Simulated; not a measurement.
## Molecular dynamics of Na11Au4O12

input.yaml

```yaml
accuracy: low
crystal:
  lattice:
    - [9.431046, 0.0, 0.0]
    - [0.0, 9.431046, 0.0]
    - [0.0, 0.0, 4.553792]
  atoms:
    - { symbol: Na, position: [0.12488957, 0.62593395, -4.0e-08] }
    - { symbol: Na, position: [0.87473909, 0.62762576, 0.50000001] }
    - { symbol: Na, position: [0.35667342, 0.64984092, 0.50000011] }
    - { symbol: Na, position: [0.83751458, 0.87036269, -1.3e-07] }
    - { symbol: Na, position: [0.39201877, 0.89837575, -3.0e-08] }
    - { symbol: Na, position: [0.62185298, 0.8889505, 0.50000002] }
    - { symbol: Na, position: [0.41327558, 0.1203159, 0.50000001] }
    - { symbol: Na, position: [0.14106863, 0.15016028, -1.3e-07] }
    - { symbol: Na, position: [0.64080921, 0.33021238, 0.50000012] }
    - { symbol: Na, position: [0.12632836, 0.37369124, 0.50000001] }
    - { symbol: Na, position: [0.84590126, 0.36236483, 3.0e-08] }
    - { symbol: Au, position: [0.61549978, 0.613061, 1.1e-07] }
    - { symbol: Au, position: [0.11553599, 0.88470155, 0.49999984] }
    - { symbol: Au, position: [0.88603252, 0.11564138, 0.49999993] }
    - { symbol: Au, position: [0.38321891, 0.38383374, 1.2e-07] }
    - { symbol: O, position: [0.3993157, 0.59957865, 1.4e-07] }
    - { symbol: O, position: [0.82127472, 0.61206392, 3.0e-08] }
    - { symbol: O, position: [0.11407009, 0.67887036, 0.49999994] }
    - { symbol: O, position: [0.61165104, 0.81363962, 4.0e-08] }
    - { symbol: O, position: [0.32165778, 0.88980409, 0.49999994] }
    - { symbol: O, position: [0.89905183, 0.89892665, 0.49999984] }
    - { symbol: O, position: [0.10129246, 0.10217929, 0.49999986] }
    - { symbol: O, position: [0.69195689, 0.10952564, 0.5] }
    - { symbol: O, position: [0.38154276, 0.18296948, 4.0e-08] }
    - { symbol: O, position: [0.887054, 0.32137188, 0.50000003] }
    - { symbol: O, position: [0.17667819, 0.39128491, 2.0e-08] }
    - { symbol: O, position: [0.5981312, 0.39897539, 1.4e-07] }
basis:
  ecutwfc: 420.0
kpoints:
  mp_grid: { grid: [1, 1, 2] }
hamiltonian:
  xc: pbesol
scf:
  occupations: { method: fermi_dirac, width: 0.05 }
  lower_state_search: "off"
md:
  timestep: 1
  n_steps: 110
  ensemble: nvt_nose_hoover
  temperature: 1920.0
  initial_velocities: maxwell_boltzmann
  seed: 954495
  nose_hoover: { tau: 50.0, chain_length: 3 }
```

Launched with:

```bash
$ dft run input.yaml --threads 1 --pin off --max-ram 3072MiB --backend cpu --events-out ev --progress --plain --runs-dir out
```

It goes on from the last frame of an earlier run, with new velocities.

Output, in part (step lines):

```
md step     0: t =     0.00 fs  T =  1920.0 K  F+E_penalty+E_count = -74989.53284012 eV  E_kin = 6.452659 eV  conserved = -74983.08018097 eV  (16 SCF iters)
md step     1: t =     1.00 fs  T =  1919.9 K  F+E_penalty+E_count = -74989.53270397 eV  E_kin = 6.452405 eV  conserved = -74983.08029913 eV  (13 SCF iters)
md step     2: t =     2.00 fs  T =  1907.7 K  F+E_penalty+E_count = -74989.49175116 eV  E_kin = 6.411453 eV  conserved = -74983.08030250 eV  (13 SCF iters)
md step     3: t =     3.00 fs  T =  1883.5 K  F+E_penalty+E_count = -74989.41002383 eV  E_kin = 6.329887 eV  conserved = -74983.08018176 eV  (13 SCF iters)
md step     4: t =     4.00 fs  T =  1847.7 K  F+E_penalty+E_count = -74989.28946293 eV  E_kin = 6.209706 eV  conserved = -74983.07994138 eV  (13 SCF iters)
md step     5: t =     5.00 fs  T =  1801.6 K  F+E_penalty+E_count = -74989.13384088 eV  E_kin = 6.054752 eV  conserved = -74983.07959681 eV  (6 SCF iters)
md step     6: t =     6.00 fs  T =  1746.8 K  F+E_penalty+E_count = -74988.94852603 eV  E_kin = 5.870474 eV  conserved = -74983.07917226 eV  (4 SCF iters)
md step     7: t =     7.00 fs  T =  1685.2 K  F+E_penalty+E_count = -74988.74011294 eV  E_kin = 5.663548 eV  conserved = -74983.07869723 eV  (5 SCF iters)
[... lines left out ...]
md step   110: t =   110.00 fs  T =  1301.9 K  F+E_penalty+E_count = -74984.26140099 eV  E_kin = 4.375327 eV  conserved = -74983.07546746 eV  (12 SCF iters)
```

The steps, from the saved trajectory:

```json
{"time (fs)": "0.0", "T (K)": "1920", "potential energy less start (eV)": "0.000", "conserved less start (meV/atom)": "0.00"}
{"time (fs)": "3.0", "T (K)": "1883", "potential energy less start (eV)": "0.123", "conserved less start (meV/atom)": "0.00"}
{"time (fs)": "6.0", "T (K)": "1747", "potential energy less start (eV)": "0.584", "conserved less start (meV/atom)": "0.04"}
{"time (fs)": "9.0", "T (K)": "1551", "potential energy less start (eV)": "1.249", "conserved less start (meV/atom)": "0.09"}
{"time (fs)": "12.0", "T (K)": "1352", "potential energy less start (eV)": "1.927", "conserved less start (meV/atom)": "0.13"}
{"time (fs)": "15.0", "T (K)": "1192", "potential energy less start (eV)": "2.486", "conserved less start (meV/atom)": "0.13"}
{"time (fs)": "18.0", "T (K)": "1078", "potential energy less start (eV)": "2.897", "conserved less start (meV/atom)": "0.13"}
{"time (fs)": "21.0", "T (K)": "1000", "potential energy less start (eV)": "3.194", "conserved less start (meV/atom)": "0.12"}
{"time (fs)": "24.0", "T (K)": "949", "potential energy less start (eV)": "3.412", "conserved less start (meV/atom)": "0.12"}
{"time (fs)": "27.0", "T (K)": "921", "potential energy less start (eV)": "3.563", "conserved less start (meV/atom)": "0.12"}
{"time (fs)": "30.0", "T (K)": "919", "potential energy less start (eV)": "3.642", "conserved less start (meV/atom)": "0.12"}
{"time (fs)": "33.0", "T (K)": "942", "potential energy less start (eV)": "3.646", "conserved less start (meV/atom)": "0.12"}
{"time (fs)": "36.0", "T (K)": "985", "potential energy less start (eV)": "3.598", "conserved less start (meV/atom)": "0.10"}
{"time (fs)": "39.0", "T (K)": "1032", "potential energy less start (eV)": "3.553", "conserved less start (meV/atom)": "0.08"}
{"time (fs)": "42.0", "T (K)": "1059", "potential energy less start (eV)": "3.589", "conserved less start (meV/atom)": "0.07"}
{"time (fs)": "45.0", "T (K)": "1047", "potential energy less start (eV)": "3.761", "conserved less start (meV/atom)": "0.08"}
{"time (fs)": "48.0", "T (K)": "1003", "potential energy less start (eV)": "4.041", "conserved less start (meV/atom)": "0.12"}
{"time (fs)": "51.0", "T (K)": "967", "potential energy less start (eV)": "4.285", "conserved less start (meV/atom)": "0.17"}
{"time (fs)": "54.0", "T (K)": "989", "potential energy less start (eV)": "4.329", "conserved less start (meV/atom)": "0.17"}
{"time (fs)": "57.0", "T (K)": "1076", "potential energy less start (eV)": "4.152", "conserved less start (meV/atom)": "0.13"}
{"time (fs)": "60.0", "T (K)": "1185", "potential energy less start (eV)": "3.903", "conserved less start (meV/atom)": "0.09"}
{"time (fs)": "63.0", "T (K)": "1264", "potential energy less start (eV)": "3.754", "conserved less start (meV/atom)": "0.08"}
{"time (fs)": "66.0", "T (K)": "1293", "potential energy less start (eV)": "3.769", "conserved less start (meV/atom)": "0.10"}
{"time (fs)": "69.0", "T (K)": "1278", "potential energy less start (eV)": "3.924", "conserved less start (meV/atom)": "0.12"}
{"time (fs)": "72.0", "T (K)": "1238", "potential energy less start (eV)": "4.151", "conserved less start (meV/atom)": "0.14"}
{"time (fs)": "75.0", "T (K)": "1194", "potential energy less start (eV)": "4.387", "conserved less start (meV/atom)": "0.15"}
{"time (fs)": "78.0", "T (K)": "1161", "potential energy less start (eV)": "4.584", "conserved less start (meV/atom)": "0.16"}
{"time (fs)": "81.0", "T (K)": "1145", "potential energy less start (eV)": "4.723", "conserved less start (meV/atom)": "0.16"}
{"time (fs)": "84.0", "T (K)": "1148", "potential energy less start (eV)": "4.797", "conserved less start (meV/atom)": "0.17"}
{"time (fs)": "87.0", "T (K)": "1178", "potential energy less start (eV)": "4.789", "conserved less start (meV/atom)": "0.17"}
{"time (fs)": "90.0", "T (K)": "1238", "potential energy less start (eV)": "4.685", "conserved less start (meV/atom)": "0.17"}
{"time (fs)": "93.0", "T (K)": "1319", "potential energy less start (eV)": "4.518", "conserved less start (meV/atom)": "0.14"}
{"time (fs)": "96.0", "T (K)": "1395", "potential energy less start (eV)": "4.377", "conserved less start (meV/atom)": "0.11"}
{"time (fs)": "99.0", "T (K)": "1436", "potential energy less start (eV)": "4.363", "conserved less start (meV/atom)": "0.10"}
{"time (fs)": "102.0", "T (K)": "1428", "potential energy less start (eV)": "4.516", "conserved less start (meV/atom)": "0.12"}
{"time (fs)": "105.0", "T (K)": "1383", "potential energy less start (eV)": "4.795", "conserved less start (meV/atom)": "0.15"}
{"time (fs)": "108.0", "T (K)": "1329", "potential energy less start (eV)": "5.099", "conserved less start (meV/atom)": "0.17"}
```

The run went to its last step. The conserved energy stayed within 0.18 meV per atom of its start (net change 0.17 meV per atom), so the integration is sound. The mean temperature of the second half is 35 % below the set value. A run of 0.11 ps of so small a system gives no equilibrium averages. Limits of this set-up: coarse k mesh, odd electron count without spin, low accuracy level.

Mean squared displacements from the first frame to the last, about the centre of mass: Na 0.43 Å², Au 0.06 Å², O 0.24 Å².

Last frame:

```xyz
27
Lattice="9.4310 0.0000 0.0000 0.0000 9.4310 0.0000 0.0000 0.0000 4.5538" Properties=species:S:1:pos:R:3
Na 1.562 6.158 -0.369
Na 8.389 5.388 2.209
Na 3.522 6.458 2.055
Na 8.858 8.172 -0.005
Na 3.706 9.229 0.595
Na 5.994 8.269 2.851
Na 4.056 1.042 2.837
Na 1.137 1.340 -0.613
Na 6.341 3.146 2.559
Na 1.197 3.850 2.139
Na 8.606 3.838 -0.251
Au 5.766 5.785 0.149
Au 1.201 8.286 2.118
Au 8.102 0.798 2.220
Au 3.544 3.811 -0.002
O 3.753 5.870 -0.079
O 7.598 5.679 -0.065
O 1.187 6.374 2.007
O 5.751 7.530 0.792
O 3.056 8.559 2.768
O 8.578 8.228 1.908
O 0.659 0.759 1.622
O 6.489 1.127 3.006
O 3.379 1.989 0.279
O 8.517 2.875 2.174
O 1.384 3.810 -0.119
O 5.530 3.885 -0.273
```

The run took 11 min on 1 thread of Arm Neoverse V1, on a shared host, peak memory 0.76 GiB.
